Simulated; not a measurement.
**NbH2: response to strain**

NbH2 is deformed so: equal xy, yz and zx engineering shear strains of +2 %. What stress and forces result, by LAPW, PAW and all-electron datasets made for the crystal?

Program: an electronic-structure code. Level of theory: DFT LDA, scalar-relativistic. These are calculated values, not measurements.

## (1) The starting structure

It takes space group Fm-3m (No. 225, cubic). Conventional cell: a = 4.563 Å, b = 4.563 Å, c = 4.563 Å, α = 90.00°, β = 90.00°, γ = 90.00°. Around Nb (site symmetry m-3m) lie 8 H at 1.98 Å. H (site symmetry -43m) has 4 Nb at 1.98 Å in its first shell of neighbours.

Structure file:

```xyz
3
Lattice="0.0000 2.2815 2.2815 2.2815 0.0000 2.2815 2.2815 2.2815 0.0000" Properties=species:S:1:pos:R:3 pbc="T T T"
Nb    0.0000    0.0000    0.0000
H     1.1408    1.1407    1.1407
H     3.4223    3.4222    3.4223
```

Atoms are numbered in the order of the input: Nb1, H2, H3.

## (2) After the deformation

Space group Fm-3m before, R-3m after.

## (3) All-electron LAPW

The input, input.yaml:

```yaml
crystal:
  lattice:
    - [0.04563, 2.304315, 2.304315]
    - [2.304315, 0.04563, 2.304315]
    - [2.304315, 2.304315, 0.04563]
  atoms:
    - { symbol: Nb, position: [0.0, 0.0, 0.0] }
    - { symbol: H, position: [0.25, 0.25, 0.25] }
    - { symbol: H, position: [0.75, 0.75, 0.75] }
kpoints:
  mp_grid: { grid: [15, 15, 15] }
  band_path:
    path:
      - [0.0, 0.0, 0.0]
      - [0.5, 0.5, 0.5]
      - [0.2451701269, 0.5, 0.7548298731]
      - [-0.2451701269, 0.2451701269, 0.5]
      - [0.0, 0.0, 0.5]
      - [0.0, 0.0, 0.0]
      - [-0.3725850634, 0.0, 0.3725850634]
      - [0.0, 0.3725850634, 0.6274149366]
      - [0.0, 0.5, 0.5]
    npoints: 5
scf:
  occupations: { method: fermi_dirac, width: 0.03 }
hamiltonian:
  xc: lda
  pseudopotentials: { kind: all_electron, lapw: { basis_error: 0.001 } }
output:
  forces: true
  stress: true
  eigenvalues: true
```

Run with:

```
$ dft run input.yaml --threads 1 --pin off --max-ram 4096MiB --backend cpu --events-out ev --progress --plain --runs-dir out
```

What it wrote:

```text
LAPW: plane waves up to 8.507 Å⁻¹, error target 1.0e-3 eV per atom; small_component_spin mean_spin; H in spheres of 0.675 Å, 1 of its electrons in bands, Dirac shells []; Nb in spheres of 1.288 Å, 31 of its electrons in bands, Dirac shells []
Engine: dft
Pseudopotentials: kind: all_electron
Pseudopotential: Nb, LAPW, valence charge 31, Koelling and Harmon's equation, gaussian nucleus
Pseudopotential: H, LAPW, valence charge 1, Koelling and Harmon's equation, gaussian nucleus
Functional definition: SPW92
  exchange = slater_x
  correlation = pw_c
Crystal: 3 atoms, lattice volume = 23.744 Å³
Basis set: ecut = 275.7275319741534 eV, 259 PW (Γ), exchange–correlation at level 2
Bands: 21, of which v1, the nominal top of the filled ones, is band 17 counted from 1 (16 counted from 0)
Symmetry: 12 space group operations
Space group: R-3m (ITA 166), of the structure as read, at distance tolerance 2.9e-5 Å
k-points: 344 of 3375
Non-local potential: Nb, projectors of the file, none
Non-local potential: H, projectors of the file, none
Initial density: superposition of atomic densities (chi_scale 0.1, normalization cell, long waves kept (reshape's long-wave potential 0.00 eV rms))
Initial wavefunctions: plane waves of lowest kinetic energy (no species holds an atomic orbital)
Functional: x = slater, c = lda
iter 1 solved again at ethr=6.20e-3 eV; its pass at ethr=1.00e-1 eV (dr2=2.05e0 eV) is discarded
SCF iter   1: F=—  HF=-103869.806649 eV  |F-HF|=—  |Δ(HF+E_count)|=         —  Δρ=9.37e-2  dr2=2.05e0  ethr=6.20e-3  ⟨swp⟩=2.0  Hψ=47665  notcnv=0
preconditioner: auto → Kerker (q_TF=auto, 2.882 Å⁻¹)  [metal: Δε(μ)=0.016 eV  Ē_g=9.543 eV  σ=0.030 eV  W_gap=0.13  n_scr=14 (ndim 8)  ℏωp=20.2 eV  f_vac=0.000  D(μ)=0.81/eV (n_scr^D=8)]
SCF iter   2: F=—  HF=-103868.585726 eV  |F-HF|=—  |Δ(HF+E_count)|=    1.22e0  Δρ=4.44e-2  dr2=5.01e-1  ethr=6.20e-3  ⟨swp⟩=2.4  Hψ=20559  notcnv=0
SCF iter   3: F=—  HF=-103868.424959 eV  |F-HF|=—  |Δ(HF+E_count)|=   1.61e-1  Δρ=2.06e-2  dr2=1.20e-1  ethr=1.52e-3  ⟨swp⟩=2.2  Hψ=21322  notcnv=0
iter 4 solved again at ethr=2.20e-5 eV; its pass at ethr=3.62e-4 eV (dr2=7.24e-3 eV) is discarded
SCF iter   4: F=—  HF=-103868.406161 eV  |F-HF|=—  |Δ(HF+E_count)|=         —  Δρ=5.05e-3  dr2=7.26e-3  ethr=2.20e-5  ⟨swp⟩=2.0  Hψ=36663  notcnv=0
the basis was enlarged: its passes take 40.4 KiB over the memory plan, 1 of 1 planned eigensolver slots
SCF iter   5: F=—  HF=-103868.405365 eV  |F-HF|=—  |Δ(HF+E_count)|=   7.96e-4  Δρ=1.49e-3  dr2=5.48e-4  ethr=2.20e-5  ⟨swp⟩=2.0  Hψ=20915  notcnv=0
SCF iter   6: F=—  HF=-103868.405324 eV  |F-HF|=—  |Δ(HF+E_count)|=   4.06e-5  Δρ=5.76e-4  dr2=9.01e-5  ethr=1.66e-6  ⟨swp⟩=2.0  Hψ=20880  notcnv=0
SCF iter   7: F=—  HF=-103868.405311 eV  |F-HF|=—  |Δ(HF+E_count)|=   1.32e-5  Δρ=9.57e-5  dr2=2.64e-6  ethr=2.73e-7  ⟨swp⟩=2.0  Hψ=20880  notcnv=0
SCF iter   8: F=—  HF=-103868.405310 eV  |F-HF|=—  |Δ(HF+E_count)|=   6.29e-7  Δρ=2.95e-5  dr2=2.13e-7  ethr=8.00e-9  ⟨swp⟩=3.0  Hψ=21569  notcnv=0
SCF iter   9: F=-103868.405310 eV  HF=-103868.405310 eV  |F-HF|=4.37e-9  |Δ(HF+E_count)|=   1.03e-7  Δρ=5.01e-6  dr2=5.22e-9  ethr=6.45e-10  ⟨swp⟩=2.0  Hψ=20880  notcnv=0
SCF 1 converged in 9 iterations: F = -103868.405310 eV  dr2 = 5.22e-9
NSCF: frozen V_eff on 41 k-points
SCF converged after 9 iterations
Free energy (F): -103868.405310 eV
Harris-Foulkes:  -103868.405310 eV  (|F-HF|=4.37e-9)
Internal energy: -103868.402568 eV  (E = F + TS)
E sigma→0 (E₀):  -103868.403939 eV
Entropy (-TS):   -0.002743 eV (-0.914 meV/atom)
Fermi energy:    16.526615 eV
--- Per-component energies (eV) ---
  E_band       = -4645.046146
  E_kinetic    = 107422.363957
  E_xc         = -3148.799606
  E_electrostatic = -208141.966918  (all electrons and nuclei)
  E_smearing   = -0.002743  (= −TS)
  E_closure    = 0.000000  (closes the sum)
  E_atoms      = -103849.164357  (free atoms, spherical and without spin; not in F)
  Σ components = -103868.405310   (vs F -103868.405310, Δ=0.00e0)
  Basis errors (estimates in eV, not in F): energy 4.6e-4 per atom: plane waves 4.4e-4 (2.8e-4 summed), levels above the bands 2.0e-124, relativity 4.0e-9, radial functions 2.3e-5, core shells 7.2e-12; eigenvalues (radial functions only) 9.2e-6; not estimated: angular momenta, meshes, grids; target (lapw.basis_error) 1.0e-3; muffin-tin radii H 0.675 Å, Nb 1.288 Å
--- Forces (eV/Å), atoms counted from 1 ---
  atom   1  Nb     0.00000000    -0.00000000     0.00000000
  atom   2  H     -0.08217828    -0.08217828    -0.08217828
  atom   3  H      0.08217828     0.08217828     0.08217828
  max |Σ_I F_I| component: 1.39e-17 eV/Å
--- Stress (GPa, compression-positive) ---
       -7.940560      -2.568014      -2.568014
       -2.568014      -7.940560      -2.568014
       -2.568014      -2.568014      -7.940560
  P = ⅓ Tr σ = -7.9406 GPa (-79.406 kbar)
--- Band table (eV; the first three rows and the last of 344) ---
  k-point 0: bands = ["-417.9030", "-326.5255", "-326.5178", "-326.5178", "-176.7766", "-176.7729", "-176.7729", "-176.7641", "-176.7641", "-38.7159", "-14.5762", "-14.5252", "-14.5252", "5.8939", "14.9349", "15.2577", "15.2577", "15.5165", "17.7854", "17.7854", "28.9618"]
  k-point 1: bands = ["-417.9030", "-326.5255", "-326.5178", "-326.5178", "-176.7766", "-176.7729", "-176.7729", "-176.7641", "-176.7641", "-38.7120", "-14.5840", "-14.5534", "-14.5297", "6.0189", "14.0335", "15.0321", "15.3279", "16.8504", "17.7310", "17.7311", "27.7902"]
  k-point 2: bands = ["-417.9030", "-326.5255", "-326.5178", "-326.5178", "-176.7766", "-176.7729", "-176.7729", "-176.7641", "-176.7641", "-38.7010", "-14.6553", "-14.5830", "-14.5422", "6.3752", "12.9111", "15.1915", "15.5094", "17.5676", "17.6178", "18.4391", "26.4732"]
  k-point 343: bands = ["-417.9030", "-326.5255", "-326.5178", "-326.5178", "-176.7766", "-176.7729", "-176.7729", "-176.7641", "-176.7641", "-38.6379", "-15.2093", "-14.6246", "-14.6041", "8.3139", "11.3921", "15.2038", "15.4764", "19.0035", "19.1943", "22.1905", "22.3429"]
```

It took 26 s on 1 thread of Intel Xeon 6975P-C (Granite Rapids), shared host; peak memory 0.77 GiB.

Read from it: pressure -7.94 GPa; no gap; largest force 0.142 eV/Å.

## (4) Frozen-core PAW

The input, input.yaml:

```yaml
crystal:
  lattice:
    - [0.04563, 2.304315, 2.304315]
    - [2.304315, 0.04563, 2.304315]
    - [2.304315, 2.304315, 0.04563]
  atoms:
    - { symbol: Nb, position: [0.0, 0.0, 0.0] }
    - { symbol: H, position: [0.25, 0.25, 0.25] }
    - { symbol: H, position: [0.75, 0.75, 0.75] }
kpoints:
  mp_grid: { grid: [15, 15, 15] }
scf:
  occupations: { method: fermi_dirac, width: 0.03 }
hamiltonian:
  xc: lda
  pseudopotentials: { kind: paw }
output:
  forces: true
  stress: true
  eigenvalues: true
  efg: { contact_densities: true }
```

Run with:

```
$ dft run input.yaml --threads 1 --pin off --max-ram 4096MiB --backend cpu --events-out ev --progress --plain --runs-dir out
```

What it wrote:

```text
Nb: output.efg is read without spin–orbit coupling, which moves field gradients at and beside such atoms by some per cent and up to a factor of two; PAW files take it under magnetization.noncollinear and magnetization.spin_orbit
[... 1 set-up line as earlier in the session ...]
Pseudopotentials: kind: paw
Pseudopotential: Nb, paw, valence charge 13, recommended cutoff 420 eV (normal)
Pseudopotential: H, paw, valence charge 1, recommended cutoff 420 eV (normal)
[... 3 set-up lines as earlier in the session ...]
Crystal: 3 atoms, lattice volume = 23.744 Å³
Basis set: ecut = 420 eV, 477 PW (Γ)
Bands: 12, of which v1, the nominal top of the filled ones, is band 8 counted from 1 (7 counted from 0)
[... 2 set-up lines as earlier in the session ...]
k-points: 344 of 3375
Non-local potential: Nb, projectors of the file, l = 0: 3, l = 1: 2, l = 2: 2, l = 3: 1
Non-local potential: H, projectors of the file, l = 0: 2, l = 1: 1
PAW form: soft (Blöchl's): semilocal exchange-correlation on the pseudo side does not see the compensation charge
PAW frozen core: Nb, regenerated for the run's functional, and the local potential with it (the file was generated under x = pbe(κ = 0.804, μ = 0.2195149727645171), c = pbe(β = 0.06672455060314922))
PAW one-centre angular grid: Nb, 590 points (default); XC on 64 Gauss nodes
PAW one-centre angular grid: H, 110 points (default); XC on 64 Gauss nodes
Initial density: superposition of atomic densities (neutral atoms: chi_scale 0, normalization atom), corrected by the library's trained network
Initial wavefunctions: pseudopotential atomic-orbital guess
[... 1 set-up line as earlier in the session ...]
SCF iter   1: F=—  HF=-4474.840279 eV  |F-HF|=—  |Δ(HF+E_count)|=         —  Δρ=1.08e-2  dr2=1.75e-2  ethr=1.77e-3  ⟨swp⟩=5.8  Hψ=23240  notcnv=0
preconditioner: auto → none  [metal: Δε(μ)=0.005 eV  Ē_g=8.687 eV  σ=0.030 eV  W_gap=0.04  n_scr=8 (ndim 8)  ℏωp=20.2 eV  f_vac=0.000  D(μ)=0.93/eV (n_scr^D=8)  sad-step TF]
SCF iter   2: F=—  HF=-4474.835732 eV  |F-HF|=—  |Δ(HF+E_count)|=   4.55e-3  Δρ=5.63e-3  dr2=4.62e-3  ethr=1.17e-4  ⟨swp⟩=2.0  Hψ=7849  notcnv=0  defer=35
SCF iter   3: F=—  HF=-4474.834144 eV  |F-HF|=—  |Δ(HF+E_count)|=   1.59e-3  Δρ=3.25e-4  dr2=2.37e-5  ethr=3.08e-5  ⟨swp⟩=2.0  Hψ=6492  notcnv=0  defer=46
SCF iter   4: F=—  HF=-4474.834143 eV  |F-HF|=—  |Δ(HF+E_count)|=   6.77e-7  Δρ=1.33e-4  dr2=2.48e-6  ethr=1.58e-7  ⟨swp⟩=2.4  Hψ=6643  notcnv=0  defer=46
iter 5 did not close the SCF: its close was put off for the readings that it lacked (scf_convergence_deferred on its scf_iter line)
SCF iter   5: F=-4474.834143 eV  HF=-4474.834143 eV  |F-HF|=9.83e-10  |Δ(HF+E_count)|=   2.49e-7  Δρ=2.45e-5  dr2=5.63e-8  ethr=1.65e-8  ⟨swp⟩=2.0  Hψ=5968  notcnv=0  defer=46
SCF iter   6: F=-4474.834143 eV  HF=-4474.834143 eV  |F-HF|=2.44e-10  |Δ(HF+E_count)|=   1.46e-8  Δρ=5.82e-6  dr2=2.08e-9  ethr=3.76e-10  ⟨swp⟩=2.6  Hψ=14535  notcnv=0
SCF 1 converged in 6 iterations: F = -4474.834143 eV  dr2 = 2.08e-9
SCF converged after 6 iterations
Free energy (F): -4474.834143 eV
Harris-Foulkes:  -4474.834143 eV  (|F-HF|=2.44e-10)
Internal energy: -4474.831399 eV  (E = F + TS)
E sigma→0 (E₀):  -4474.832771 eV
Entropy (-TS):   -0.002744 eV (-0.915 meV/atom)
Fermi energy:    14.895753 eV
--- Per-component energies (eV) ---
  E_band       = -106.937489
  E_kinetic    = 423.148601
  E_local      = -811.882301  (includes V_loc(G=0)·N_el)
  E_nonlocal   = 126.877889
  E_hartree    = 251.797125
  E_xc         = -192.974507
  E_vxc        = -236.881371  (∫ρ·V_xc dr)
  E_paw        = -2965.991877  (= ΣΔE_a)
  E_vpaw       = -111.792303  (= ΣTr[D̂ρ^β])
  E_aug_tail   = -0.002328  (compensation charges beyond the density's cutoff)
  E_ewald      = -1306.229695
  E_core_change = 0.425694  (= ΣΔE_core)
  E_smearing   = -0.002744  (= −TS)
  E_closure    = -0.000000  (closes the sum)
  Σ components = -4474.834143   (vs F -4474.834143, Δ=0.00e0)
--- Forces (eV/Å), atoms counted from 1 ---
  atom   1  Nb     0.00000000     0.00000000     0.00000000
  atom   2  H     -0.08224000    -0.08224000    -0.08224000
  atom   3  H      0.08224000     0.08224000     0.08224000
  max |Σ_I F_I| component: 2.78e-17 eV/Å
--- Stress (GPa, compression-positive) ---
       -7.901270      -2.567423      -2.567423
       -2.567423      -7.901270      -2.567423
       -2.567423      -2.567423      -7.901270
  P = ⅓ Tr σ = -7.9013 GPa (-79.013 kbar)
--- PAW observables at the nuclei: V_zz in 10²¹ V/m², potentials from the cell's mean, atoms counted from 1 ---
  atom   1  Nb V_zz =    +2.866668   η = 0.0000   by run symmetry: allowed
            electrostatic potential = -6140.944916 V   contact ρ = 538557.294563 e/Å³
  atom   2  H  V_zz =    -0.089031   η = 0.0000   by run symmetry: allowed
            electrostatic potential = -48.980274 V   contact ρ = 2.797735 e/Å³
  atom   3  H  V_zz =    -0.089031   η = 0.0000   by run symmetry: allowed
            electrostatic potential = -48.980274 V   contact ρ = 2.797735 e/Å³
--- Band table (eV; the first three rows and the last of 344) ---
  k-point 0: bands = ["-40.3521", "-16.2164", "-16.1654", "-16.1654", "4.2628", "13.3049", "13.6278", "13.6278", "13.8905", "16.1528", "16.1528", "27.3216"]
  k-point 1: bands = ["-40.3483", "-16.2242", "-16.1936", "-16.1699", "4.3879", "12.4054", "13.4022", "13.6980", "15.2224", "16.0985", "16.0987", "26.1555"]
  k-point 2: bands = ["-40.3373", "-16.2954", "-16.2232", "-16.1824", "4.7442", "11.2825", "13.5615", "13.8793", "15.9355", "15.9855", "16.8101", "24.8402"]
  k-point 343: bands = ["-40.2741", "-16.8485", "-16.2646", "-16.2442", "6.6844", "9.7621", "13.5734", "13.8458", "17.3707", "17.5615", "20.5611", "20.7123"]
```

Run time: 3.2 s. Hardware: 1 thread of Intel Xeon 6975P-C (Granite Rapids), shared host; peak memory 0.45 GiB.

Read from it: pressure -7.90 GPa; no gap; largest force 0.142 eV/Å; Vzz Nb1 2.87 (η = 0.00), H2 -0.09 (η = 0.00) (10²¹ V/m²).

(Continued in part 2 of 2.)
